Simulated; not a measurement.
# Ta2Si: altered inputs and their outcomes, part 2 of 2

The task, for Ta2Si: alter the input in ways that users do by mistake, and trace each outcome to its cause.

DFT r2SCAN, scalar-relativistic, plane waves, PAW. The steps go on from the part before.

The input of step 2, to which the differences refer:

```yaml
crystal:
  lattice:
    - [-3.0877629443, 3.0877629443, 2.5236412193]
    - [3.0877629443, -3.0877629443, 2.5236412193]
    - [3.0877629443, 3.0877629443, -2.5236412193]
  atoms:
    - { symbol: Ta, position: [0.66359321, 0.83640679, 0.5] }
    - { symbol: Ta, position: [0.83640679, 0.33640679, 0.17281358] }
    - { symbol: Ta, position: [0.33640679, 0.16359321, 0.5] }
    - { symbol: Ta, position: [0.16359321, 0.66359321, 0.82718642] }
    - { symbol: Si, position: [0.25, 0.25, 0.0] }
    - { symbol: Si, position: [0.75, 0.75, 0.0] }
basis:
  ecutwfc: 500
kpoints:
  mp_grid: { grid: [10, 10, 10] }
hamiltonian:
  xc: r2scan
scf:
  occupations: { method: gaussian, width: 0.1 }
output:
  forces: true
  stress: true
  eigenvalues: true
  populations: true
  write_density: true
  write_potential: true
  elf: true
  volumetric_format: npy
```

## 7. Trial 5

Edit input.yaml of step 2 so:

```diff
@@ -19,3 +19,3 @@
 scf:
-  occupations: { method: gaussian, width: 0.1 }
+  occupations: { method: fixed }
 output:
@@ -24,6 +24 @@
   eigenvalues: true
-  populations: true
-  write_density: true
-  write_potential: true
-  elf: true
-  volumetric_format: npy
```

Run with:

```sh
dft run input.yaml --threads 1 --pin off --max-ram 2560MiB --backend cpu --events-out ev --progress --plain --runs-dir out
```

What it wrote:

```text
Warning: RAYON_NUM_THREADS=1 ignored (pool sized by the plan → 1); use --threads N
Engine: dft, x86_64-unknown-linux-gnu
Pseudopotentials: kind: paw
Pseudopotential: Ta, paw, valence charge 13, recommended cutoff 500 eV (meta_gga), Ta.paw
Pseudopotential: Si, paw, valence charge 4, recommended cutoff 500 eV (meta_gga), Si.paw
Functional definition: r2SCAN
  parameter k0 = 0.174
  parameter k1 = 0.065
  parameter a1 = 4.9479
  exchange = r2scan_x(k0 = k0, k1 = k1, a1 = a1)
  correlation = r2scan_c
Crystal: 6 atoms, lattice volume = 96.244 Å³
Basis set: ecut = 500 eV, 2473 PW (Γ), exchange–correlation on 160×160×160 points (64 copies of the dense FFT grid, shifted against one another)
Bands: 36, of which v1, the nominal top of the filled ones, is band 30 counted from 1 (29 counted from 0)
Symmetry: 16 space group operations
Space group: I4/mcm (ITA 140), of the structure as read, at distance tolerance 4.6e-5 Å
k-points: 102 of 1000
Non-local potential: Ta, projectors of the file, l = 0: 3, l = 1: 2, l = 2: 2, l = 3: 1
Non-local potential: Si, projectors of the file, l = 0: 2, l = 1: 2, l = 2: 2
PAW form: soft (Blöchl's): semilocal exchange-correlation on the pseudo side does not see the compensation charge
PAW frozen core: Ta, regenerated for the run's functional (the file was generated under x = pbe(κ = 0.804, μ = 0.2195149727645171), c = pbe(β = 0.06672455060314922))
PAW frozen core: Si, regenerated for the run's functional (the file was generated under x = pbe(κ = 0.804, μ = 0.2195149727645171), c = pbe(β = 0.06672455060314922))
PAW one-centre angular grid: Ta, 590 points (default); XC on 160 Gauss nodes
PAW one-centre angular grid: Si, 302 points (default); XC on 160 Gauss nodes
Initial density: superposition of atomic densities (neutral atoms: chi_scale 0, normalization atom), corrected by the library's trained network
Initial wavefunctions: pseudopotential atomic-orbital guess
Functional: x = r2scan, c = r2scan; τ floored in thin density (d = 2e-4 eV/Å³)
SCF iter   1: F=—  HF=-41058.923925 eV  |F-HF|=—  |Δ(HF+E_count)|=         —  Δρ=6.19e-3  dr2=2.96e-2  dr2_τ=9.78e-2  ethr=1.77e-3  ⟨swp⟩=4.9  Hψ=14191  notcnv=0  defer=377
preconditioner: auto → Resta (q_TF=auto, 2.522 Å⁻¹)  ε∞=13.0  [insulator: Δε(μ)=0.001 eV  Ē_g=5.780 eV  n_scr=18 (ndim 8)  ℏωp=20.0 eV  f_vac=0.000  ε∞_Penn≈13.0]
SCF iter   2: F=—  HF=-41059.006827 eV  |F-HF|=—  |Δ(HF+E_count)|=   8.29e-2  Δρ=3.99e-3  dr2=9.68e-3  dr2_τ=7.15e-4  ethr=4.94e-5  ⟨swp⟩=2.9  Hψ=7093  notcnv=0  defer=402
SCF iter   3: F=—  HF=-41059.008796 eV  |F-HF|=—  |Δ(HF+E_count)|=   1.97e-3  Δρ=5.99e-4  dr2=2.65e-4  dr2_τ=1.18e-4  ethr=1.61e-5  ⟨swp⟩=2.1  Hψ=5153  notcnv=0  defer=403
SCF iter   4: F=—  HF=-41059.008835 eV  |F-HF|=—  |Δ(HF+E_count)|=   3.93e-5  Δρ=1.09e-4  dr2=8.20e-6  dr2_τ=5.40e-7  ethr=4.41e-7  ⟨swp⟩=2.8  Hψ=6513  notcnv=0  defer=400
SCF iter   5: F=—  HF=-41059.008835 eV  |F-HF|=—  |Δ(HF+E_count)|=   1.23e-7  Δρ=1.40e-5  dr2=1.44e-7  dr2_τ=8.13e-8  ethr=1.37e-8  ⟨swp⟩=3.0  Hψ=6257  notcnv=0  defer=324
SCF iter   6: F=-41059.008835 eV  HF=-41059.008835 eV  |F-HF|=2.60e-9  |Δ(HF+E_count)|=   4.15e-8  Δρ=4.36e-6  dr2=1.28e-8  dr2_τ=1.64e-9  ethr=1.67e-10  ⟨swp⟩=12.2  Hψ=16658  notcnv=0
SCF 1 converged in 6 iterations: F = -41059.008835 eV  dr2 = 1.28e-8
SCF converged after 6 iterations
Free energy (F): -41059.008835 eV
Harris-Foulkes:  -41059.008835 eV  (|F-HF|=2.60e-9)
Internal energy: -41059.008835 eV  (E = F + TS)
E sigma→0 (E₀):  -41059.008835 eV
Fermi energy:    17.938560 eV
--- Per-component energies (eV) ---
  E_band       = -472.182499
  E_kinetic    = 1556.972700
  E_local      = -2486.325638  (includes V_loc(G=0)·N_el)
  E_nonlocal   = 106.825072
  E_hartree    = 892.366106
  E_xc         = -926.264189
  E_vxc        = -995.341318  (∫ρ·V_xc dr)
  E_paw        = -34731.313365  (= ΣΔE_a)
  E_vpaw       = -487.695688  (= ΣTr[D̂ρ^β])
  E_aug_tail   = 0.000329  (compensation charges beyond the density's cutoff)
  E_vtau       = 48.650910  (kinetic-family band-sum trace: ∫τ·v_τ [+ j·A + Jᵃ·Aᵃ] dr)
  E_ewald      = -5468.091862
  E_core_change = -3.177987  (= ΣΔE_core)
  E_smearing   = -0.000000  (= −TS)
  E_closure    = -0.000000  (closes the sum)
  Σ components = -41059.008835   (vs F -41059.008835, Δ=0.00e0)
--- Forces (eV/Å), atoms counted from 1 ---
  atom   1  Ta    -0.04958414     0.04958414    -0.00000000
  atom   2  Ta    -0.04958414    -0.04958414     0.00000000
  atom   3  Ta     0.04958414    -0.04958414    -0.00000000
  atom   4  Ta     0.04958414     0.04958414     0.00000000
  atom   5  Si     0.00000000     0.00000000     0.00000000
  atom   6  Si    -0.00000000     0.00000000     0.00000000
  max |Σ_I F_I| component: 1.39e-17 eV/Å
--- Stress (GPa, compression-positive) ---
       -1.307303       0.000000       0.000000
        0.000000      -1.307303      -0.000000
        0.000000       0.000000       0.909357
  P = ⅓ Tr σ = -0.5684 GPa (-5.684 kbar)
--- Band table (eV; the first three rows and the last of 102) ---
  k-point 0: bands = ["-52.1628", "-52.1205", "-52.0748", "-52.0748", "-18.2322", "-18.2322", "-18.2242", "-18.1610", "-18.1610", "-18.1358", "-18.1304", "-18.0143", "-17.8634", "-17.6108", "-17.6108", "-17.6070", "4.7994", "9.7382", "12.1483", "12.4557", "12.9455", "12.9455", "14.7762", "14.7762", "14.7992", "14.7992", "14.8577", "15.3191", "17.7288", "17.7998", "18.5162", "18.9746", "18.9746", "19.1952", "19.1952", "19.3327"]
  k-point 1: bands = ["-52.1613", "-52.1205", "-52.0764", "-52.0748", "-18.2577", "-18.2326", "-18.2005", "-18.1719", "-18.1612", "-18.1228", "-18.1210", "-18.0206", "-17.8491", "-17.6257", "-17.6114", "-17.6100", "4.8864", "9.7943", "11.9387", "11.9767", "13.1611", "13.3608", "14.6016", "14.6873", "14.7889", "14.8074", "14.9158", "15.3356", "17.4872", "17.8401", "18.4017", "18.5694", "18.8277", "19.3352", "19.6729", "19.7478"]
  k-point 2: bands = ["-52.1570", "-52.1202", "-52.0809", "-52.0748", "-18.2719", "-18.2301", "-18.1972", "-18.1874", "-18.1619", "-18.1071", "-18.0856", "-18.0364", "-17.8137", "-17.6650", "-17.6192", "-17.6132", "5.1319", "9.9516", "11.2998", "11.5989", "13.4962", "13.5614", "14.4362", "14.6706", "14.7993", "14.8602", "15.0427", "15.1214", "17.3029", "17.9386", "18.1146", "18.1915", "18.4455", "19.7556", "20.2383", "20.5189"]
  k-point 101: bands = ["-52.1144", "-52.1144", "-52.1034", "-52.1010", "-18.3829", "-18.3519", "-18.2152", "-18.1346", "-18.1346", "-18.0308", "-17.9750", "-17.9020", "-17.7507", "-17.7507", "-17.6879", "-17.6879", "6.9290", "9.9036", "10.7880", "10.7880", "11.4644", "13.7034", "13.7034", "13.9879", "15.1343", "15.9799", "16.4000", "16.4208", "16.4275", "16.4275", "17.2967", "17.8659", "18.3050", "18.3050", "20.4715", "21.1327"]
```

It took 36 s on 1 thread of AMD EPYC 7R43 (Zen 3), shared host; peak memory 0.86 GiB.

**Diagnosis.** The run ends without an error, yet its numbers are not those of the crystal and state that were meant. The fault is fixed occupations on a metal. Bands cross the Fermi level, so no fixed count of filled bands holds at every k-point. It gives an energy at zero smearing 10.8 meV per atom above the sound run's, a pressure of -0.6 GPa against -0.5 and a largest force of 0.07 eV/Å against 0.00. Remedy: a smearing.

## 8. Results

The summary covers parts 1 to 2.

| quantity | value |
| --- | --- |
| trial 1 | Cartesian positions typed as fractional ones: converged, wrong result |
| trial 2 | a functional's name that the program doesn't know: refused |
| trial 3 | a cutoff far under the potentials' need: converged, wrong result |
| trial 4 | an SCF threshold too tight for the iterations allowed: not converged |
| trial 5 | fixed occupations on a metal: converged, wrong result |

**Reading.** Of the 5 altered inputs in this session: 1 refused, 1 not converged or ended by an error and 3 finished with a wrong result. Those that finish are the dangerous kind: their numbers look like results, and only the log's warnings or a comparison with a sound run give them away. The runs treat Ta without spin-orbit coupling. In some runs cutoff or mesh lie under the advised values, so their numbers carry a basis error. Where forces pass 15 eV/Å atoms stand far too close, the PAW spheres overlap strongly and those numbers are rough.
